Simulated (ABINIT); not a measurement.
Runs of ABINIT 10.8.3 (patched build) on Si. Symmetry: P6/mmm, No. 191, hexagonal system. The conventional cell has a = 2.621 Å, b = 2.621 Å, c = 2.466 Å, α = 90.00°, β = 90.00°, γ = 120.00°. Around Si (site symmetry 6/mmm) lie 8 Si at 2.47 to 2.62 Å. This isn't the form of Si at room conditions, which is diamond.

```tsv
task	cell	k mesh	cutoff (eV)	cell freedom (optcell)	optimiser (ionmov)	cutoff smearing ecutsm (Ha)	force stop (Ha/bohr)	stop of the response cycle (tolvrs)	gap on the mesh (eV)	pressure (GPa)
single point	as given	9 × 9 × 8	381	-	-	-	-	-	none	-2.0
relaxation of cell and atoms	relaxed	9 × 9 × 8	435	2	2	0.5	2e-05	-	none	0.0
single point	cell relaxed	9 × 9 × 8	435	-	-	-	-	-	none	(a)
phonon dispersion	cell relaxed at zero pressure by an earlier run	8 × 8 × 8, shifted	435	-	-	0.5	-	1e-10	-	0.6
optical spectrum	as given	12 × 12 × 12, shifted	381	-	-	-	-	-	-	-1.2
```

Alike in all rows: level LDA; potentials or basis PseudoDojo NC SR LDA v0.4.1 standard; no spin polarisation; smearing fermi-dirac 0.05 eV.

Question: Estimate the missing entries.

Answer: (a) -0.1.

Caveats: the mesh is coarse for a metal's response (some runs); some modes are imaginary (some runs); the intraband (Drude) term is left out (some runs); spectra need much finer meshes, so this one isn't converged (some runs); independent-particle spectra lack excitons (some runs).

A gap of «none» marks a metal or a gap under the smearing width.

Time and hardware: 5 timed runs behind this took 1.4 to 30 s of wall time each (median 4.2 s), on 1 to 4 threads or MPI ranks of Arm Neoverse V1 or Arm Neoverse V2. Of these: LDA single point (2 runs), 1.4 to 1.5 s each on 4 MPI ranks; LDA cell relaxation, 4.2 s on 4 MPI ranks. Each time covers all that its run computed. The hosts were shared, so the times are rough.
